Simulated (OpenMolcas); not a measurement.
**Sc²⁺ among point charges: CASSCF and CASPT2 levels and susceptibility**

Aim: the splitting of the states of Sc²⁺ in the field of 6 point charges, its lowest levels with spin-orbit coupling and its magnetic susceptibility.

The numbers are computed with OpenMolcas 26.06 (state-averaged CASSCF and CASPT2, spin-orbit coupling by RASSI with atomic mean-field integrals), except any that are marked as measured or tabulated.

### 1 What is computed

| Property | Result |
| --- | --- |
| Species | Sc²⁺ (scandium, Z = 21, 19 electrons) |
| Basis | ANO-RCC-VDZP [5s4p2d1f], 34 functions |
| Scalar Hamiltonian | DKH2, point nucleus |
| Inactive shells | 1s 2s 2p 3s 3p |
| Active space | 1 electron in 5 orbitals (3d) |
| Some configurations of this space | 3d |
| Orbitals | optimised for each spin and parity, averaged over all roots |

The outer shells:

3d
```
3d [↑ ][  ][  ][  ][  ]
```

The ion sits among 6 point charges of -0.98 e arranged as an octahedron (Oh), 2.11 Å from the ion.

Each step is its own input file, run in one work folder so that later steps find the files of earlier ones. Labels, J, g values, rates, χT and fits are worked out afterwards by a script from the matrices that RASSI stores. The input lists half of the charges; inversion (Group=XYZ) makes the rest.

### 2 GATEWAY and SEWARD: basis and integrals

a.inp reads:

```
&GATEWAY
Coord
1

Sc 0.0 0.0 0.0
Basis=ANO-RCC-VDZP
Group=XYZ
NoMove
AngMom=0.0 0.0 0.0
AMFI
XField
3 Angstrom 0
2.110000 0.000000 0.000000 -0.980000
0.000000 2.110000 0.000000 -0.980000
0.000000 0.000000 2.110000 -0.980000
&SEWARD
```

On the command line:

```sh
OMP_NUM_THREADS=1 MOLCAS_MEM=1689 MOLCAS_PROJECT=a pymolcas a.inp > a.log
```

What it wrote:

```text
Basis set label: SC.ANO-RCC...5S4P2D1F.

      Electronic valence basis set:
      ------------------
      Associated Effective Charge  21.000000 au
      Associated Actual Charge     21.000000 au
      Nuclear Model: Point charge

      Shell  nPrim  nBasis  Cartesian Spherical Contaminant
         s      21       5        X
         p      15       4        X
         d      10       2                 X
         f       6       1                 X
                  Relativistic Douglas-Kroll-Hess integrals:
                    - DKH order of Hamiltonian: 2
                    - DKH order of Properties : 0
                  Atomic mean-field integrals
```

### 3 Reference wave functions, doublets of even parity, 5 roots

a.inp reads:

```
&RASSCF
FileOrb=start.orb
Symmetry=1
Spin=2
nActEl=1 0 0
Inactive=3 6
Ras2=5 0
CIRoot=5 5 1
SDav=5
CIMx=300
Iter=120 100
PrWF=0.3
OrbListing=Nothing
MaxOrb=0
>>> COPY $Project.JobIph JOB001
```

start.orb holds the contracted functions of the basis, ordered by shell, or the orbitals of the step before.

What it wrote (excerpt; [...] marks lines left out):

```text
[...]
      Number of active orbitals                  5
[...]
      Spin quantum number                      0.5
[...]
      Active orbitals                            5   0
[...]
      Number of CSFs                             5
      Number of root(s) required                 5
[...]
      Convergence after  9 iterations
[...]
      Natural orbitals and occupation numbers for root  1
      sym 1:  -0.000000   1.000000  -0.000000  -0.000000   0.000000
      Natural orbitals and occupation numbers for root  2
      sym 1:   0.000000   0.000000   0.000000   1.000000   0.000000
      Natural orbitals and occupation numbers for root  3
      sym 1:   1.000000  -0.000000   0.000000   0.000000   0.000000
::    RASSCF root number  1 Total energy:   -765.59958138
::    RASSCF root number  2 Total energy:   -765.59958138
::    RASSCF root number  3 Total energy:   -765.59958138
::    RASSCF root number  4 Total energy:   -765.56421136
::    RASSCF root number  5 Total energy:   -765.56421136
```

### 4 RASSI: spin-orbit coupling between the states

a.inp reads:

```
&RASSI
NrOfJobIphs=1 5
1 2 3 4 5
IphNames
JOB001
EJob
SpinOrbit
DIPRint=1.0
SOCoupling=1000.0
Subsets=2
Property=9
'ANGMOM' 1 'ANGMOM' 2 'ANGMOM' 3 'MLTPL  1' 1 'MLTPL  1' 2 'MLTPL  1' 3
'AMFI' 1 'AMFI' 2 'AMFI' 3
SOProperty=3
'ANGMOM' 1 'ANGMOM' 2 'ANGMOM' 3
```

What it wrote (excerpt; [...] marks lines left out):

```text
SPIN-FREE ENERGIES:
  (Shifted by EMIN (a.u.) =       -765.5995813850)
 SF State       Relative EMIN(au)   Rel lowest level(eV)    D:o, cm**(-1)      L_eff
     1             0.0000000000        0.0000000000              0.0000         2.0
     2             0.0000000000        0.0000000000              0.0000         2.0
     3             0.0000000000        0.0000000000              0.0000         2.0
     4             0.0353700246        0.9624674017           7762.8231         2.0
     5             0.0353700246        0.9624674017           7762.8231         2.0
     Dipole printing threshold changed to   1.00000000E+00
Eigenvalues of complex Hamiltonian:
   -----------------------------------
  (Shifted by EMIN (a.u.) =       -765.5995813850)
 SO State       Relative EMIN(au)   Rel lowest level(eV)    D:o, cm**(-1)     J-value
     1            -0.0001665381        0.0000000000              0.0000         1.0
     2            -0.0001665381        0.0000000000              0.0000         1.0
     3            -0.0001665381        0.0000000000              0.0000         1.9
     4            -0.0001665381        0.0000000000              0.0000         1.9
     5             0.0003231131        0.0133240890            107.4660         2.0
     6             0.0003231131        0.0133240890            107.4660         2.0
     7             0.0353750062        0.9671346901           7800.4673         1.2
     8             0.0353750062        0.9671346901           7800.4673         1.2
     9             0.0353750062        0.9671346901           7800.4673         2.1
    10             0.0353750062        0.9671346901           7800.4673         2.1
Weights of the five most important spin-orbit-free states for each spin-orbit state.
[...]
```

Time for these steps: 1.4 s (1 thread of Arm Neoverse V2, shared host).

Spin-free states, with their symmetry labels:

| state | degeneracy | E (cm-1) | free-ion L (%) |
| --- | --- | --- | --- |
| 2T2 | 3 | 0 | D (100) |
| 2E | 2 | 7763 | D (100) |

With spin-orbit coupling:

```
E (cm-1)  Degeneracy  Label  2S+1               g
     0.0           4     Γ8     2                
   107.5           2     Γ7     2  2.00 2.00 2.00
    7800           4     Γ8     2
```

Principal g values are given for doublets only; a zero marks a field direction without first-order Zeeman splitting.

Powder χT (cm³ K/mol): 0.01 at 2 K, 0.02 at 5 K, 0.05 at 10 K, 0.10 at 20 K, 0.24 at 50 K, 0.38 at 100 K, 0.46 at 150 K, 0.51 at 200 K, 0.53 at 250 K, 0.56 at 300 K.

A ligand-field fit to the states below 45000 cm-1 gives 10Dq = 7763 cm-1, the gap between the two states.

Orbitals of the lowest block (energies include the constant potential of the surroundings):

| shell | space | energy (hartree) | mean occupation | ⟨r²⟩ (bohr²) |
| --- | --- | --- | --- | --- |
| 1s | inactive | -165.9344 | 2.000 | 0.00713 |
| 2s | inactive | -18.3697 | 2.000 | 0.137 |
| 2p | inactive | -14.7964 | 6.000 | 0.115 |
| 3s | inactive | -1.6869 | 2.000 | 1.33 |
| 3p | inactive | -0.6749 | 6.000 | 1.59 |
| 3d | RAS2 |  | 1.000 | 3.75 |

### 5 CASPT2: IPEA 0.25, imaginary shift 0.1 (closed shells correlated: 3s 3p)

a.inp reads:

```
>>> COPY JOB001 $Project.JobIph
&CASPT2
Multistate=5 1 2 3 4 5
NoMult
Frozen=2 3
IPEA=0.25
Imaginary=0.1
MaxIter=60
WThr=0.0 0.3 0.05
PrWF=0.5
NoMix
```

What it wrote:

```text
Orbital specifications:
      -----------------------

      Symmetry species                           1   2
                                                ag  au
      Frozen orbitals                            2   3
      Inactive orbitals                          1   3
      Active orbitals                            5   0
      Secondary orbitals                         7  13
      Deleted orbitals                           0   0
      Number of basis functions                 15  19
Type of calculation                        SS-CASPT2
      Fock operator                              state-specific
      IPEA shift                                 0.25
      Real shift                                 0.00
      Imaginary shift                            0.10
      The input orbitals will be transformed to quasi-canonical
Reference energy:        -765.5995813850
      E2 (Non-variational):      -0.2153725027
      Shift correction:          -0.0001109999
      E2 (Variational):          -0.2154835027
      Total energy:            -765.8150648876
      Residual norm:              0.0000000460
      Reference weight:           0.95545
      Contributions to the CASPT2 correlation energy
      Active & Virtual Only:          0.0000000003
      One Inactive Excited:          -0.0388105274
      Two Inactive Excited:          -0.1765619757
Reference energy:        -765.5995813850
      E2 (Non-variational):      -0.2153686272
      Shift correction:          -0.0001109887
      E2 (Variational):          -0.2154796159
      Total energy:            -765.8150610009
      Residual norm:              0.0000000458
      Reference weight:           0.95545
      Contributions to the CASPT2 correlation energy
      Active & Virtual Only:          0.0000000003
      One Inactive Excited:          -0.0388066518
      Two Inactive Excited:          -0.1765619757
::    CASPT2 Root  1     Total energy:   -765.81506489
::    CASPT2 Root  2     Total energy:   -765.81506100
::    CASPT2 Root  3     Total energy:   -765.81506112
::    CASPT2 Root  4     Total energy:   -765.77928241
::    CASPT2 Root  5     Total energy:   -765.77922546
```

Time for this run: 0.41 s (1 thread of Arm Neoverse V2, shared host).

SS-CASPT2: lowest energy less the reference's lowest, -0.2155 hartree; reference weights 0.955 to 0.956.

Spin-free states, with their symmetry labels:

| state | degeneracy | E (cm-1) | free-ion L (%) |
| --- | --- | --- | --- |
| 2T2 | 3 | 0 | D (100) |
| 2E | 2 | 7859 | D (100) |

With spin-orbit coupling:

| E (cm-1) | Degeneracy | Label | 2S+1 | g |
| --- | --- | --- | --- | --- |
| 0 | 4 | Γ8 | 2 |  |
| 110 | 2 | Γ7 | 2 | 2.00 2.00 2.00 |
| 7900 | 4 | Γ8 | 2 |  |

Powder χT (cm³ K/mol): 0.01 at 2 K, 0.02 at 5 K, 0.05 at 10 K, 0.10 at 20 K, 0.24 at 50 K, 0.38 at 100 K, 0.46 at 150 K, 0.51 at 200 K, 0.53 at 250 K, 0.56 at 300 K.

A ligand-field fit to the states below 45000 cm-1 gives 10Dq = 7859 cm-1, the gap between the two states.

### 6 The methods side by side

A. CASSCF
B. SS-CASPT2, IPEA 0.25, imaginary shift 0.1 (closed shells correlated: 3s 3p)

| method | ground state | first state of that spin (cm-1) | first gap with spin-orbit (cm-1) | χT at 300 K |
| --- | --- | --- | --- | --- |
| A | 2T2 | 2E 7763 | 107.5 | 0.56 |
| B | 2T2 | 2E 7859 | 107.5 | 0.56 |

### 7 What came out

```
                                            quantity                                                                        value
                                              method  SS-CASPT2, IPEA 0.25, imaginary shift 0.1 (closed shells correlated: 3s 3p)
                              spin-free ground state                                              2T2, 3-fold in its orbital part
first state of the same spin within the active space                                                              2E at 7860 cm⁻¹
                                        lowest level                                                                    4-fold Γ8
                                          next level                                                                   107.5 cm⁻¹
                                         χT at 300 K                                                               0.56 cm³ K/mol
                           effective moment at 300 K                                                                      2.11 μB
```

Cost by method:

| method | time of its own steps | time with the reference |
| --- | --- | --- |
| A. CASSCF | 1.4 s | 1.4 s |
| B. SS-CASPT2, IPEA 0.25, imaginary shift 0.1, +3s 3p | 0.41 s | 1.8 s |

Times are of one thread on a shared host.

The spin-free ground state (2T2) comes to 100 % from free-ion D terms and keeps the highest spin of the shell. χT at 300 K is 0.56, against 0.38 cm³ K/mol for the spin alone, so orbital moment adds to it. A ligand-field fit to the states below 45000 cm-1 gives 10Dq = 7859 cm-1, the gap between the two states. CASPT2 does not keep the components of a term degenerate, and the means are used. The field of point charges can differ much from that of real complexes. This is an electrostatic model: the charges have no orbitals.
